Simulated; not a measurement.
**AlGeH5 (singlet): one geometry, many settings at distance Ge1–Al2 = 3.438 Å**

Aim: run AlGeH5 (singlet) at one geometry under a spread of methods and options, and see what each costs and gives.

Method: the settings change from run to run; program: unnamed code, Gaussian basis.

19 further runs of the same task are left out: 2 for a mislabelled method, 11 that didn't finish, 6 set aside as unsound or not needed.

### Step 1. The geometry

The geometry derives from a PBE0/def2-TZVP stationary point (not a proven minimum). One bond is set to the value named and the two fragments are kept rigid. No spin-orbit coupling is included. The filled d shell of Ge may be among the frozen orbitals whatever the setting's name suggests; the logs give the count.

7 atoms, charge 0, spin multiplicity 1.

Atoms are counted from 1 here; the program's logs count them from 0.

Bond lengths: Ge1–H3 1.541 Å, Ge1–H4 1.543 Å, Ge1–H5 1.543 Å, Al2–H6 1.588 Å, Al2–H7 1.588 Å. Angles: H3–Ge1–H4 106.9°, H3–Ge1–H5 106.9°, H4–Ge1–H5 106.0°, H6–Al2–H7 119.3°.

### Step 2. CCSD(T)/cc-pVDZ

in.yaml

```yaml
crystal:
  periodic: [false, false, false]
  atoms:
    - {symbol: Ge, position_ang: [0.000000, 0.000885, 0.951161]}
    - {symbol: Al, position_ang: [0.000000, 0.001060, -2.486839]}
    - {symbol: H, position_ang: [0.000000, 1.409011, 1.576095]}
    - {symbol: H, position_ang: [1.232737, -0.738765, 1.512232]}
    - {symbol: H, position_ang: [-1.232737, -0.738765, 1.512232]}
    - {symbol: H, position_ang: [0.000000, 1.358210, -3.310868]}
    - {symbol: H, position_ang: [0.000000, -1.381879, -3.267597]}
basis:
  gaussian: {orbitals: cc-pVDZ}
magnetization: {spin_polarized: false}
hamiltonian: {xc: {name: B3LYP}}
correlation: {method: ccsd_t, electrons: valence, diis_vectors: 4}
```

The run is started by

```bash
dft run in.yaml --threads 1 --pin off --events-out ev --progress --plain --max-ram 2393MiB
```

The program printed (excerpt; [...] marks lines left out):

```text
Functional definition: B3LYP
  name "B3LYP"
  cite "Stephens, Devlin, Chabalowski & Frisch, J. Phys. Chem. 98, 11623 (1994) doi:10.1021/j100096a001"
  cite "Becke, Phys. Rev. A 38, 3098 (1988) doi:10.1103/PhysRevA.38.3098"
  cite "Lee, Yang & Parr, Phys. Rev. B 37, 785 (1988) doi:10.1103/PhysRevB.37.785"
  cite "Vosko, Wilk & Nusair, Can. J. Phys. 58, 1200 (1980) doi:10.1139/p80-159"
[...]
721 factors; integrals over basis functions are off by at most 1.0e-3 eV
[...]
mean field -63195.64156053 eV, -2322.3969918050 hartree, gradient 1.5e-6 eV, S^2 0.000000; 0 other end points of the search recorded, 0 dependent functions left out
14 core orbitals not correlated: weight in the atoms' cores, before any rotation towards them, 1.000 or more for the frozen orbitals, at most 0.000 for the correlated occupied ones
reference -63132.05568256 eV, -2320.0602538898 hartree; 11, 11 occupied and 45, 45 virtual orbitals, 721 factors
second order -5.56140642 eV of doubles, -0.41343009 eV of singles
cycle   1  -6.62773427 eV  change   -6.6e-1 eV  update   7.6e-2
[...]
cycle  10  -6.98047068 eV  change   -1.9e-5 eV  update   7.7e-6
perturbative correction -0.20607625 eV, -0.0075731627 hartree
Total energy: -63139.24222950 eV, -2320.3243546185 hartree
```

It took 1.6 s on 1 thread of AMD EPYC 9R45, shared host.

From the report: correlation -7.1865 eV; T1 0.016; largest double amplitude 0.16. The orbitals are Kohn-Sham ones, so correlation energy and T1 don't compare with those on Hartree-Fock orbitals.

### Step 3. HF/6-31G

Changes to in.yaml since step 2:

```diff
@@ -11,5 +11,5 @@
 basis:
-  gaussian: {orbitals: cc-pVDZ}
-magnetization: {spin_polarized: false}
-hamiltonian: {xc: {name: B3LYP}}
-correlation: {method: ccsd_t, electrons: valence, diis_vectors: 4}
+  gaussian: {orbitals: 6-31G}
+magnetization: {spin_polarized: true, initial_magnetization: 0}
+hamiltonian: {xc: hf}
+output: {orbitals: {seedname: orbitals}}
```

The command is unchanged.

The program printed:

```text
Functional definition: HF
  name "HF"
  cite "Fock, Z. Phys. 61, 126 (1930) doi:10.1007/BF01340294"
  parent pbe
  exchange = exact_x
  correlation = 0
551 factors; integrals over basis functions are off by at most 4.3e-4 eV
mean field evaluation 1: about -63122.0821 eV, gradient 7.1e0 eV
mean field evaluation 2: about -63122.0843 eV, gradient 7.1e0 eV
mean field evaluation 4: about -63122.8298 eV, gradient 4.8e-1 eV
mean field evaluation 8: about -63122.8354 eV, gradient 2.8e-4 eV
mean field evaluation 16: about -63122.8689 eV, gradient 1.4e-3 eV
mean field evaluation 32: about -63122.8577 eV, gradient 3.2e-1 eV
mean field -63122.86886429 eV, -2319.7226445454 hartree, gradient 1.7e-5 eV, S^2 0.238021; 2 other end points of the search recorded, 0 dependent functions left out
reference -63122.86886429 eV, -2319.7226445454 hartree; 25, 25 occupied and 27, 27 virtual orbitals, 551 factors
Total energy: -63122.86886429 eV, -2319.7226445454 hartree
```

Wall time 0.66 s (1 thread of AMD EPYC 9R45, shared host).

From the report: ⟨S²⟩ of the determinant 0.238 (pure singlet: 0.00).

### Step 4. CCSD(T) on RHF/cc-pVDZ

Changes to in.yaml since step 3:

```diff
@@ -11,5 +11,5 @@
 basis:
-  gaussian: {orbitals: 6-31G}
-magnetization: {spin_polarized: true, initial_magnetization: 0}
-hamiltonian: {xc: hf}
-output: {orbitals: {seedname: orbitals}}
+  gaussian: {orbitals: cc-pVDZ}
+magnetization: {spin_polarized: false}
+hamiltonian: {pseudopotentials: {relativity: scalar}}
+correlation: {method: ccsd_t, electrons: valence}
```

Launched as before.

The program printed (excerpt; [...] marks lines left out):

```text
Functional definition: HF
  name "HF"
  cite "Fock, Z. Phys. 61, 126 (1930) doi:10.1007/BF01340294"
  parent pbe
[...]
721 factors; integrals over basis functions are off by at most 1.0e-3 eV
[...]
mean field -63609.07385130 eV, -2337.5903482563 hartree, gradient 1.8e-6 eV, S^2 0.000000; 0 other end points of the search recorded, 0 dependent functions left out; unrestricted orbitals would lower it
14 core orbitals not correlated: weight in the atoms' cores, before any rotation towards them, 1.000 or more for the frozen orbitals, at most 0.000 for the correlated occupied ones
reference -63609.07385130 eV, -2337.5903482563 hartree; 11, 11 occupied and 45, 45 virtual orbitals, 721 factors
second order -5.20124161 eV of doubles, -0.00000000 eV of singles
cycle   1  -6.07650857 eV  change   -8.8e-1 eV  update   8.3e-2
[...]
cycle   9  -6.47837815 eV  change   -8.4e-6 eV  update   1.5e-5
perturbative correction -0.18572581 eV, -0.0068252975 hartree
Total energy: -63615.73795525 eV, -2337.8352495596 hartree
Relativity: scalar
```

Wall time 0.99 s (1 thread of AMD EPYC 9R45, shared host).

From the report: correlation -6.6641 eV; T1 0.010; largest double amplitude 0.16.

### Step 5. HF/def2-mTZVP

Changes to in.yaml since step 4:

```diff
@@ -11,5 +11,5 @@
 basis:
-  gaussian: {orbitals: cc-pVDZ}
+  gaussian: {orbitals: def2-mTZVP}
 magnetization: {spin_polarized: false}
-hamiltonian: {pseudopotentials: {relativity: scalar}}
-correlation: {method: ccsd_t, electrons: valence}
+hamiltonian: {xc: hf}
+output: {orbitals: {seedname: orbitals}}
```

The command is unchanged.

The program printed:

```text
Functional definition: HF
  name "HF"
  cite "Fock, Z. Phys. 61, 126 (1930) doi:10.1007/BF01340294"
  parent pbe
  exchange = exact_x
  correlation = 0
715 factors; integrals over basis functions are off by at most 5.6e-4 eV
mean field evaluation 1: about -63132.0726 eV, gradient 1.2e1 eV
mean field evaluation 2: about -63132.1931 eV, gradient 1.3e1 eV
mean field evaluation 4: about -63133.2814 eV, gradient 1.1e0 eV
mean field evaluation 8: about -63133.2964 eV, gradient 1.2e-4 eV
mean field -63133.29636360 eV, -2320.1058480770 hartree, gradient 5.8e-5 eV, S^2 0.000000; 0 other end points of the search recorded, 0 dependent functions left out
reference -63133.29636360 eV, -2320.1058480770 hartree; 25, 25 occupied and 48, 48 virtual orbitals, 715 factors
Total energy: -63133.29636360 eV, -2320.1058480770 hartree
```

Wall time 0.3 s (1 thread of AMD EPYC 9R45, shared host).

### Step 6. BCCD on UHF/6-31G*

Changes to in.yaml since step 5:

```diff
@@ -11,5 +11,5 @@
 basis:
-  gaussian: {orbitals: def2-mTZVP}
-magnetization: {spin_polarized: false}
-hamiltonian: {xc: hf}
-output: {orbitals: {seedname: orbitals}}
+  gaussian: {orbitals: "6-31G*", point_charges: [{charge: -0.50, position_ang: [5.653, 0.576, -0.466]}]}
+magnetization: {spin_polarized: true, initial_magnetization: 0}
+correlation: {method: bccd, electrons: outside_noble_gas}
+scf: {lower_state_search: off}
```

The command is unchanged.

The program printed (excerpt; [...] marks lines left out):

```text
Functional definition: HF
  name "HF"
  cite "Fock, Z. Phys. 61, 126 (1930) doi:10.1007/BF01340294"
  parent pbe
[...]
635 factors; integrals over basis functions are off by at most 6.0e-4 eV
[...]
mean field -63125.13202014 eV, -2319.8058139890 hartree, gradient 1.3e-6 eV, S^2 0.000000; 0 other end points of the search recorded, 0 dependent functions left out
19 core orbitals not correlated: weight in the atoms' cores, before any rotation towards them, 1.000 or more for the frozen orbitals, at most 0.000 for the correlated occupied ones
reference -63125.13202014 eV, -2319.8058139890 hartree; 6, 6 occupied and 39, 39 virtual orbitals, 635 factors
second order -3.61177284 eV of doubles, -0.00000000 eV of singles
cycle   1  -4.36841913 eV  change   -7.6e-1 eV  update   8.3e-2
[...]
cycle  10  -4.72468323 eV  change    8.1e-6 eV  update   6.0e-6
Total energy: -63129.85670337 eV, -2319.9794428952 hartree
Checks for a lower state left out: stability, starts, cluster_reference, orbital_swaps, neighbouring_geometries, increment
```

Wall time 0.96 s (1 thread of AMD EPYC 9R45, shared host).

From the report: ⟨S²⟩ of the determinant 0.000 (pure singlet: 0.00); correlation -4.7247 eV; largest double amplitude 0.16.

### Step 7. CCSDT(Q) on RHF/STO-3G

Changes to in.yaml since step 6:

```diff
@@ -11,5 +11,5 @@
 basis:
-  gaussian: {orbitals: "6-31G*", point_charges: [{charge: -0.50, position_ang: [5.653, 0.576, -0.466]}]}
-magnetization: {spin_polarized: true, initial_magnetization: 0}
-correlation: {method: bccd, electrons: outside_noble_gas}
-scf: {lower_state_search: off}
+  gaussian: {orbitals: STO-3G}
+magnetization: {spin_polarized: false}
+correlation: {method: ccsdt_q, electrons: outside_noble_gas}
+output: {forces: true}
```

Launched as before.

The program printed (excerpt; [...] marks lines left out):

```text
Functional definition: HF
  name "HF"
  cite "Fock, Z. Phys. 61, 126 (1930) doi:10.1007/BF01340294"
  parent pbe
[...]
448 factors; integrals over basis functions are off by at most 3.5e-8 eV
[...]
mean field -62409.96596168 eV, -2293.5239460973 hartree, gradient 7.4e-7 eV, S^2 0.000000; 1 other end points of the search recorded, 0 dependent functions left out; unrestricted orbitals would lower it
19 core orbitals not correlated, not the lowest: weight in the atoms' cores, before any rotation towards them, 0.950 or more for the frozen orbitals, at most 0.041 for the correlated occupied ones
reference -62409.96596168 eV, -2293.5239460973 hartree; 6, 6 occupied and 7, 7 virtual orbitals, 448 factors
second order -2.22577945 eV of doubles, -0.00000000 eV of singles
cycle   1  -2.93857509 eV  change   -7.1e-1 eV  update   1.1e-1
[...]
cycle  13  -3.53264142 eV  change    2.4e-7 eV  update   7.8e-7
perturbative correction -0.00334948 eV, -0.0001230912 hartree
[...]
Total energy: -62413.50195258 eV, -2293.6538913661 hartree
Atom 0 at     0.000000     0.000885     0.951161 Å, force     0.000000    -0.149282    -1.524030 eV/Å
Atom 1 at     0.000000     0.001060    -2.486839 Å, force     0.000000    -0.028346     1.868384 eV/Å
Atom 2 at     0.000000     1.409011     1.576095 Å, force     0.000000    -1.281594    -0.607959 eV/Å
Atom 3 at     1.232737    -0.738765     1.512232 Å, force    -1.127675     0.712678    -0.548279 eV/Å
Atom 4 at    -1.232737    -0.738765     1.512232 Å, force     1.127675     0.712678    -0.548279 eV/Å
Atom 5 at     0.000000     1.358210    -3.310868 Å, force    -0.000000    -1.200726     0.704656 eV/Å
Atom 6 at     0.000000    -1.381879    -3.267597 Å, force     0.000000     1.234593     0.655507 eV/Å
Dipole moment:    -0.000000     0.015203    -0.321779 e Å
```

It took 4.6 s on 1 thread of AMD EPYC 9R45, shared host.

From the report: correlation -3.5360 eV; T1 0.023; largest double amplitude 0.31.

### Step 8. CCSD(T) on UHF/6-31G

Changes to in.yaml since step 7:

```diff
@@ -11,5 +11,4 @@
 basis:
-  gaussian: {orbitals: STO-3G}
-magnetization: {spin_polarized: false}
-correlation: {method: ccsdt_q, electrons: outside_noble_gas}
-output: {forces: true}
+  gaussian: {orbitals: 6-31G, fitting: {mean_field: def2-universal-jkfit}}
+magnetization: {spin_polarized: true, initial_magnetization: 0}
+correlation: {method: ccsd_t, electrons: outside_noble_gas}
```

Same command.

The program printed (excerpt; [...] marks lines left out):

```text
Functional definition: HF
  name "HF"
  cite "Fock, Z. Phys. 61, 126 (1930) doi:10.1007/BF01340294"
  parent pbe
[...]
484 factors; integrals over basis functions are off by at most 9.9e-2 eV
[...]
mean field -63122.86721212 eV, -2319.7225838293 hartree, gradient 2.8e-6 eV, S^2 0.237910; 5 other end points of the search recorded, 0 dependent functions left out
determinant -63122.86721212 eV, -2319.7225838293 hartree, with singles and doubles -63126.55415641 eV, -2319.8580765329 hartree
determinant -63120.52318696 eV, -2319.6364424935 hartree, with singles and doubles -63123.91001442 eV, -2319.7609061071 hartree
determinant -63122.83377046 eV, -2319.7213548710 hartree, with singles and doubles -63126.56384732 eV, -2319.8584326673 hartree
determinant -63122.86721212 eV, -2319.7225838293 hartree, with singles and doubles -63126.55546313 eV, -2319.8581245540 hartree
determinant -63122.83377046 eV, -2319.7213548710 hartree, with singles and doubles -63126.56351204 eV, -2319.8584203458 hartree
19 core orbitals not correlated: weight in the atoms' cores, before any rotation towards them, 0.998 or more for the frozen orbitals, at most 0.001 for the correlated occupied ones
reference -63122.83377046 eV, -2319.7213548710 hartree; 6, 6 occupied and 27, 27 virtual orbitals, 484 factors
second order -2.66242905 eV of doubles, -0.00000000 eV of singles
cycle   1  -3.72974540 eV  change   -3.8e-6 eV  update   1.0e-6
perturbative correction -0.07679005 eV, -0.0028219823 hartree
Total energy: -63126.64030591 eV, -2319.8612424685 hartree
```

It took 1.9 s on 1 thread of AMD EPYC 9R45, shared host.

From the report: ⟨S²⟩ of the determinant 0.000 (pure singlet: 0.00); correlation -3.8065 eV; T1 0.012; largest double amplitude 0.18.

### Step 9. BCCD(T)/6-31G

Changes to in.yaml since step 8:

```diff
@@ -11,4 +11,5 @@
 basis:
-  gaussian: {orbitals: 6-31G, fitting: {mean_field: def2-universal-jkfit}}
+  gaussian: {orbitals: 6-31G}
 magnetization: {spin_polarized: true, initial_magnetization: 0}
-correlation: {method: ccsd_t, electrons: outside_noble_gas}
+hamiltonian: {xc: {name: PBE0}}
+correlation: {method: bccd_t, electrons: outside_noble_gas}
```

Same command.

The program printed (excerpt; [...] marks lines left out):

```text
Functional definition: PBE0
  name "PBE0"
  cite "Adamo & Barone, J. Chem. Phys. 110, 6158 (1999) doi:10.1063/1.478522"
  cite "Perdew, Burke & Ernzerhof, Phys. Rev. Lett. 77, 3865 (1996) doi:10.1103/PhysRevLett.77.3865"
  parent pbe
[...]
551 factors; integrals over basis functions are off by at most 4.3e-4 eV
[...]
mean field -63173.41180969 eV, -2321.5800635295 hartree, gradient 4.5e-6 eV, S^2 0.000000; 2 other end points of the search recorded, 0 dependent functions left out
19 core orbitals not correlated: weight in the atoms' cores, before any rotation towards them, 0.997 or more for the frozen orbitals, at most 0.001 for the correlated occupied ones
reference -63122.48887985 eV, -2319.7086803746 hartree; 6, 6 occupied and 27, 27 virtual orbitals, 551 factors
second order -2.81012798 eV of doubles, -0.21095857 eV of singles
cycle   1  -3.62923524 eV  change   -6.2e-1 eV  update   7.7e-2
[...]
cycle   9  -3.97348047 eV  change   -4.9e-6 eV  update   9.1e-6
perturbative correction -0.08000000 eV, -0.0029399459 hartree
Total energy: -63126.54236032 eV, -2319.8576430344 hartree
```

It took 1.7 s on 1 thread of AMD EPYC 9R45, shared host.

From the report: ⟨S²⟩ of the determinant 0.000 (pure singlet: 0.00); correlation -4.0535 eV; largest double amplitude 0.18.

### Step 10. CISD/cc-pVDZ

Changes to in.yaml since step 9:

```diff
@@ -11,5 +11,4 @@
 basis:
-  gaussian: {orbitals: 6-31G}
-magnetization: {spin_polarized: true, initial_magnetization: 0}
-hamiltonian: {xc: {name: PBE0}}
-correlation: {method: bccd_t, electrons: outside_noble_gas}
+  gaussian: {orbitals: cc-pVDZ}
+correlation: {active_space: {ras: {orbitals: [11, 0, 45], electrons: 22, max_holes: 2, max_particles: 2}, fixed_orbitals: true}}
+scf: {lower_state_search: off}
```

Same command.

The program printed:

```text
Functional definition: HF
  name "HF"
  cite "Fock, Z. Phys. 61, 126 (1930) doi:10.1007/BF01340294"
  parent pbe
  exchange = exact_x
  correlation = 0
these checks for a lower state are left out or cut short: stability, starts, cluster_reference, orbital_swaps, neighbouring_geometries, increment
721 factors; integrals over basis functions are off by at most 1.0e-3 eV
mean field evaluation 1: about -63131.6058 eV, gradient 1.2e1 eV
mean field evaluation 2: about -63131.6079 eV, gradient 1.2e1 eV
mean field evaluation 4: about -63132.6456 eV, gradient 1.0e0 eV
mean field evaluation 8: about -63132.6532 eV, gradient 3.5e-4 eV
mean field -63132.65318747 eV, -2320.0822117903 hartree, gradient 1.7e-6 eV, S^2 0.000000; 0 other end points of the search recorded, 0 dependent functions left out
reference -63132.65318747 eV, -2320.0822117903 hartree; 25, 25 occupied and 45, 45 virtual orbitals, 721 factors
state -63138.46966200 eV, -2320.2959632865 hartree
Total energy: -63138.46966200 eV, -2320.2959632865 hartree
Checks for a lower state left out: stability, starts, cluster_reference, orbital_swaps, neighbouring_geometries, increment
```

Run time: 4.1 s. Hardware: 1 thread of AMD EPYC 9R45, shared host.

From the report: 180,976 determinants.

### Step 11. All runs side by side

| level | correlated | functions | energy (eV) | time |
| --- | --- | --- | --- | --- |
| CCSD(T)/cc-pVDZ (on B3LYP orbitals) | valence | 70 | -63139.2422 | 1.6 s |
| HF/6-31G |  | 52 | -63122.8689 | 0.66 s |
| CCSD(T) on RHF/cc-pVDZ (relativity set) | valence | 70 | -63615.7380 | 0.99 s |
| HF/def2-mTZVP |  | 73 | -63133.2964 | 0.3 s |
| BCCD on UHF/6-31G* (beside a point charge) | outside noble gas | 64 | -63129.8567 | 0.96 s |
| CCSDT(Q) on RHF/STO-3G | outside noble gas | 32 | -62413.5020 | 4.6 s |
| CCSD(T) on UHF/6-31G | outside noble gas | 52 | -63126.6403 | 1.9 s |
| BCCD(T)/6-31G (on PBE0 orbitals) | outside noble gas | 52 | -63126.5424 | 1.7 s |
| CISD/cc-pVDZ | valence | 70 | -63138.4697 | 4.1 s |

### Step 12. Outcome

```
quantity                          value
    runs                              9
quickest           HF/def2-mTZVP, 0.3 s
 slowest  CCSDT(Q) on RHF/STO-3G, 4.6 s
```

Total energies in different bases, with other cores or another treatment of relativity can't be set against each other. CCSDT(Q) on RHF/STO-3G took 15 times as long as HF/def2-mTZVP; the jobs differ in more than the method.
